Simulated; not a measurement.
**BaAlGe: single points about a listed cell**

Aim: see how energy, forces, stress and gap of BaAlGe answer to moves of single atoms, random distortions, further strains and shifts, other functionals. Nothing is relaxed unless a step says so.

Program: an electronic-structure code. Level of theory: DFT PBEsol, scalar-relativistic, plane waves, PAW. These are calculated values, not measurements.

### Step 1. Starting point

It takes space group P-6m2 (No. 187, hexagonal). The conventional cell has a = 4.353 Å, b = 4.353 Å, c = 5.228 Å, α = 90.00°, β = 90.00°, γ = 120.00°. Ba (site symmetry -6m2) is surrounded by 6 Al at 3.63 Å and 6 Ge at 3.63 Å. Al (site symmetry -6m2) is surrounded by 3 Ge at 2.51 Å. Ge (site symmetry -6m2) is surrounded by 3 Al at 2.51 Å.

As a file:

```xyz
3
Lattice="4.3526 0.0000 0.0000 -2.1763 3.7695 0.0000 0.0000 0.0000 5.2278" Properties=species:S:1:pos:R:3 pbc="T T T"
Ba    0.0000    0.0000    0.0000
Al    2.1763    1.2565    2.6139
Ge    0.0000    2.5130    2.6139
```

The structure comes from the Materials Project (structure only).

### Step 2. Another functional, on a distorted cell: r2SCAN

The change: strain xx, yy, zz, yz, xz, xy = -3.4, -3.4, +2.6, +0.0, +0.0, +0.0 %.

input.yaml reads:

```yaml
crystal:
  lattice:
    - [4.2043666473, 0.0, 0.0]
    - [-2.1021833236, 3.6410883233, 0.0]
    - [0.0, 0.0, 5.3633755838]
  atoms:
    - { symbol: Ba, position: [0.0, 0.0, 0.0] }
    - { symbol: Al, position: [0.66666667, 0.33333333, 0.5] }
    - { symbol: Ge, position: [0.33333333, 0.66666667, 0.5] }
basis:
  ecutwfc: 500
kpoints:
  mp_grid: { grid: [12, 12, 8] }
hamiltonian:
  xc: r2scan
scf:
  occupations: { method: gaussian, width: 0.1 }
output:
  forces: true
  stress: true
  eigenvalues: true
```

The run is started by

```
> dft run input.yaml --threads 1 --pin off --max-ram 1331MiB --backend cpu --events-out ev --progress --plain --runs-dir out
```

The log of the run, cut to the lines that bear on the results:

```text
Warning: RAYON_NUM_THREADS=1 ignored (pool sized by the plan → 1); use --threads N
[...]
Pseudopotentials: kind: paw
Pseudopotential: Ba, paw, valence charge 10, recommended cutoff 500 eV (meta_gga), Ba.paw
Pseudopotential: Al, paw, valence charge 3, recommended cutoff 500 eV (meta_gga), Al.paw
Pseudopotential: Ge, paw, valence charge 14, recommended cutoff 500 eV (meta_gga), Ge.paw
Functional definition: r2SCAN
[...]
Crystal: 3 atoms, lattice volume = 82.105 Å³
Basis set: ecut = 500 eV, 2101 PW (Γ), exchange–correlation on 128×128×160 points (64 copies of the dense FFT grid, shifted against one another)
Bands: 18, of which v1, the nominal top of the filled ones, is band 14 counted from 1 (13 counted from 0)
Symmetry: 12 space group operations
Space group: P-6m2 (ITA 187), of the structure as read, at distance tolerance 4.3e-5 Å
k-points: 95 of 1152 (time reversal used)
[...]
SCF iter   1: F=—  HF=-10809.328511 eV  |F-HF|=—  |Δ(HF+E_count)|=         —  Δρ=4.27e-3  dr2=1.56e-2  dr2_τ=1.03e-2  ethr=1.77e-3  ⟨swp⟩=7.3  Hψ=10308  notcnv=0
[...]
SCF iter   8: F=-10809.403999 eV  HF=-10809.403999 eV  |F-HF|=7.53e-10  |Δ(HF+E_count)|=   1.10e-7  Δρ=2.23e-6  dr2=7.46e-9  dr2_τ=9.90e-11  ethr=3.70e-10  ⟨swp⟩=6.5  Hψ=8815  notcnv=0
[...]
SCF converged after 8 iterations
Free energy (F): -10809.403999 eV
[...]
E sigma→0 (E₀):  -10809.400531 eV
Entropy (-TS):   -0.006936 eV (-2.312 meV/atom)
Fermi energy:    8.647172 eV
[...]
--- Forces (eV/Å), atoms counted from 1 ---
  atom   1  Ba     0.00000000     0.00000000     0.00000000
  atom   2  Al    -0.00000000    -0.00000000     0.00000000
  atom   3  Ge     0.00000000     0.00000000     0.00000000
[...]
--- Stress (GPa, compression-positive) ---
        4.945607       0.000000       0.000000
        0.000000       4.945607       0.000000
        0.000000       0.000000      -1.008323
  P = ⅓ Tr σ = 2.9610 GPa (29.610 kbar)
--- Band table (eV; the first three rows and the last of 95) ---
  k-point 0: bands = ["-20.3972", "-16.0929", "-16.0929", "-16.0689", "-16.0555", "-16.0555", "-5.3398", "-4.9586", "-4.9586", "-2.0445", "6.6259", "7.5435", "7.5435", "8.1372", "9.7442", "11.6879", "11.6879", "12.6597"]
[...]
```

Run time: 18 s. Hardware: 1 thread of an x86-64 CPU, shared host; peak memory 0.69 GiB.

### Step 3. Random moves and strain, cell strained

Against the listed cell: strain xx, yy, zz, yz, xz, xy = -1.4, -1.3, +0.1, -0.9, -0.5, -0.7 %; atoms moved by 0.15 Å root mean square, at most 0.18 Å.

input.yaml reads:

```yaml
crystal:
  lattice:
    - [4.2896344099, -0.0311212099, -0.0197608802]
    - [-2.1717689633, 3.7349032646, -0.0249495246]
    - [-0.0237340635, -0.0483045699, 5.2336223994]
  atoms:
    - { symbol: Ba, position: [-0.0283637858, 0.0027722681, 0.0247084448] }
    - { symbol: Al, position: [0.6797815915, 0.3101630051, 0.4881842484] }
    - { symbol: Ge, position: [0.3485844917, 0.6870647268, 0.4871073068] }
basis:
  ecutwfc: 420
kpoints:
  mp_grid: { grid: [10, 10, 8] }
hamiltonian:
  xc: pbesol
scf:
  occupations: { method: gaussian, width: 0.1 }
output:
  forces: true
  stress: true
  eigenvalues: true
  write_density: true
  write_potential: true
  elf: true
  volumetric_format: npy
```

The run is started by

```
> dft run input.yaml --threads 1 --pin off --max-ram 1331MiB --backend cpu --events-out ev --progress --plain --runs-dir out
```

The log of the run, cut to the lines that bear on the results:

```text
Warning: RAYON_NUM_THREADS=1 ignored (pool sized by the plan → 1); use --threads N
[...]
Pseudopotentials: kind: paw
Pseudopotential: Ba, paw, valence charge 10, recommended cutoff 420 eV (normal), Ba.paw
Pseudopotential: Al, paw, valence charge 3, recommended cutoff 420 eV (normal), Al.paw
Pseudopotential: Ge, paw, valence charge 14, recommended cutoff 420 eV (normal), Ge.paw
Functional definition: PBEsol
[...]
Crystal: 3 atoms, lattice volume = 83.487 Å³
Basis set: ecut = 420 eV, 1619 PW (Γ), exchange–correlation on 60×60×72 points (8 copies of the dense FFT grid, shifted against one another)
Bands: 18, of which v1, the nominal top of the filled ones, is band 14 counted from 1 (13 counted from 0)
Symmetry: 1 space group operations
Space group: P1 (ITA 1), of the structure as read, at distance tolerance 4.4e-5 Å
k-points: 404 of 800 (time reversal used)
[...]
SCF iter   8: F=-10641.877716 eV  HF=-10641.877716 eV  |F-HF|=1.63e-9  |Δ(HF+E_count)|=   1.61e-9  Δρ=2.00e-6  dr2=6.63e-9  ethr=3.70e-10  ⟨swp⟩=9.1  Hψ=52743  notcnv=0
[...]
SCF converged after 8 iterations
Free energy (F): -10641.877716 eV
[...]
E sigma→0 (E₀):  -10641.873070 eV
Entropy (-TS):   -0.009292 eV (-3.097 meV/atom)
Fermi energy:    8.211223 eV
[...]
--- Forces (eV/Å), atoms counted from 1 ---
  atom   1  Ba     0.47894315    -0.12424052    -0.60599904
  atom   2  Al    -0.84115283     1.75110979     0.34124130
  atom   3  Ge     0.36220288    -1.62686535     0.26475441
[...]
--- Stress (GPa, compression-positive) ---
       -0.051706       0.893431      -0.600444
        0.893430       4.390264       0.599980
       -0.600444       0.599980      -0.992213
  P = ⅓ Tr σ = 1.1154 GPa (11.154 kbar)
--- Band table (eV; the first three rows and the last of 404) ---
  k-point 0: bands = ["-19.5883", "-15.9593", "-15.9479", "-15.9158", "-15.9131", "-15.9052", "-4.9753", "-4.5859", "-4.5578", "-1.7500", "6.5953", "6.7458", "7.4883", "7.6835", "8.6984", "10.5219", "11.1533", "11.9461"]
[...]
```

Run time: 49 s. Hardware: 1 thread of an x86-64 CPU, shared host; peak memory 0.97 GiB.

Density in a lattice plane of the grid's cell (edges 4.29 and 4.32 Å, at 0.487 of the third edge), which holds Al and Ge.

Ten even steps from '0' (0.04 e/Å³) to '9' (41.34 e/Å³):
```
000000000000000000000000
000000000000000000000000
000000000000000000000000
000000001121000000000000
000000024642000000000000
000000159951000000000000
000000368620000000000000
000000233200000000000000
000000000000000000000000
000000000000000000000000
000000000000000000000000
000000000000000000000000
000000000000000000000000
000000000000000000000000
000000000000000000000000
000000000000000000000000
000000000000000000000000
000000000000000000000000
000000000000000000000000
000000000000000000000000
```
Columns run along the first of these edges and rows up along the second, over one cell in 24 and 20 even steps from the bottom left corner. Atoms in the plane (fractional): Al at (0.68, 0.31), Ge at (0.35, 0.69).

ELF in the same plane.

Ten even steps from ' ' (0.01) to '@' (0.84):
```
    ..::--==****##################**++==::....  
....::--==++++++++++++++++++++******++--::....  
..::--==++++======--------==++++++++==--::......
::==++++++==--::....  ..::--==++++++==--::....::
==++**++==--::..        ::--==++****++----::::--
**##**++==::..          ::==++**##**++==----==++
####**++--..          ::==++**####**++======++##
%%%%**++--..        ::==++**%%%%%%##**++++**##%%
@@%%**++--::....::--==++##%%@@@@%%**++==++**%%@@
@@%%**++==------==++**##@@@@@@%%**--::::==##@@@@
@@%%##++++======++**%%@@@@@@%%++::      ::**@@@@
@@%%##**++++++****##%%@@@@%%++..        ::**@@@@
%%####**++++****####%%%%##==..  ::::..  ::**%%%%
##**++++++++++++****##**--    ::::::..  ::++####
++====------====++++++--..    ......  ..--++**++
--::::::::::----======--..        ..::--======--
::........::::--==++++++====----==========----::
..    ....::::==++**##%%%%%%%%%%%%##**++==--::..
      ....::--++**##%%@@@@@@@@@@%%##**++--::....
      ..::--++**##%%%%@@@@@@@@@@%%##**==--::..  
```
Columns run along the first of these edges and rows up along the second, over one cell in 24 and 20 even steps from the bottom left corner. Atoms in the plane (fractional): Al at (0.68, 0.31), Ge at (0.35, 0.69).

Both are smooth fields of the valence electrons: close to the nuclei they are not physical.

The highest ELF values outside the cores: 0.85 on the Al–Ge line, 1.0 Å from Al; 0.77 beside Al, off the lines to its neighbours, 1.2 Å from Al; 0.66 beside Ge, off the lines to its neighbours, 1.4 Å from Ge.

### Step 4. A distortion that keeps the symmetry

What differs from the listed cell: strain xx, yy, zz, yz, xz, xy = +5.0, +5.0, -1.0, +0.0, +0.0, +0.0 %.

input.yaml reads:

```yaml
crystal:
  lattice:
    - [4.5715969245, 0.0, 0.0]
    - [-2.2857984623, 3.9591190725, 0.0]
    - [0.0, 0.0, 5.1771102349]
  atoms:
    - { symbol: Ba, position: [0.0, 0.0, 0.0] }
    - { symbol: Al, position: [0.66666667, 0.33333333, 0.5] }
    - { symbol: Ge, position: [0.33333333, 0.66666667, 0.5] }
basis:
  ecutwfc: 420
kpoints:
  mp_grid: { grid: [12, 12, 8] }
hamiltonian:
  xc: pbesol
scf:
  occupations: { method: gaussian, width: 0.1 }
output:
  forces: true
  stress: true
  eigenvalues: true
```

The run is started by

```
> dft run input.yaml --threads 1 --pin off --max-ram 1331MiB --backend cpu --events-out ev --progress --plain --runs-dir out
```

The log of the run, cut to the lines that bear on the results:

```text
Warning: RAYON_NUM_THREADS=1 ignored (pool sized by the plan → 1); use --threads N
[...]
Pseudopotentials: kind: paw
Pseudopotential: Ba, paw, valence charge 10, recommended cutoff 420 eV (normal), Ba.paw
Pseudopotential: Al, paw, valence charge 3, recommended cutoff 420 eV (normal), Al.paw
Pseudopotential: Ge, paw, valence charge 14, recommended cutoff 420 eV (normal), Ge.paw
Functional definition: PBEsol
[...]
Crystal: 3 atoms, lattice volume = 93.703 Å³
Basis set: ecut = 420 eV, 1847 PW (Γ), exchange–correlation on 64×64×72 points (8 copies of the dense FFT grid, shifted against one another)
Bands: 18, of which v1, the nominal top of the filled ones, is band 14 counted from 1 (13 counted from 0)
Symmetry: 12 space group operations
Space group: P-6m2 (ITA 187), of the structure as read, at distance tolerance 4.5e-5 Å
k-points: 95 of 1152 (time reversal used)
[...]
SCF iter   8: F=-10641.953924 eV  HF=-10641.953924 eV  |F-HF|=2.77e-9  |Δ(HF+E_count)|=   4.57e-9  Δρ=2.23e-6  dr2=9.21e-9  ethr=3.70e-10  ⟨swp⟩=5.7  Hψ=8490  notcnv=0
[...]
SCF converged after 8 iterations
Free energy (F): -10641.953924 eV
[...]
E sigma→0 (E₀):  -10641.949758 eV
Entropy (-TS):   -0.008332 eV (-2.777 meV/atom)
Fermi energy:    7.062114 eV
[...]
--- Forces (eV/Å), atoms counted from 1 ---
  atom   1  Ba    -0.00000000    -0.00000000     0.00000000
  atom   2  Al     0.00000000     0.00000000     0.00000000
  atom   3  Ge     0.00000000     0.00000000     0.00000000
[...]
--- Stress (GPa, compression-positive) ---
       -5.692576       0.000000       0.000000
        0.000000      -5.692576       0.000000
        0.000000       0.000000      -3.044486
  P = ⅓ Tr σ = -4.8099 GPa (-48.099 kbar)
--- Band table (eV; the first three rows and the last of 95) ---
  k-point 0: bands = ["-20.9143", "-17.1818", "-17.1818", "-17.1460", "-17.1460", "-17.1451", "-6.1834", "-5.9657", "-5.9657", "-2.3437", "5.8427", "5.8730", "5.8730", "6.0225", "7.1621", "9.5286", "9.5286", "10.6851"]
[...]
```

Run time: 11 s. Hardware: 1 thread of an x86-64 CPU, shared host; peak memory 0.56 GiB.

(Part 1 of 2 ends here.)
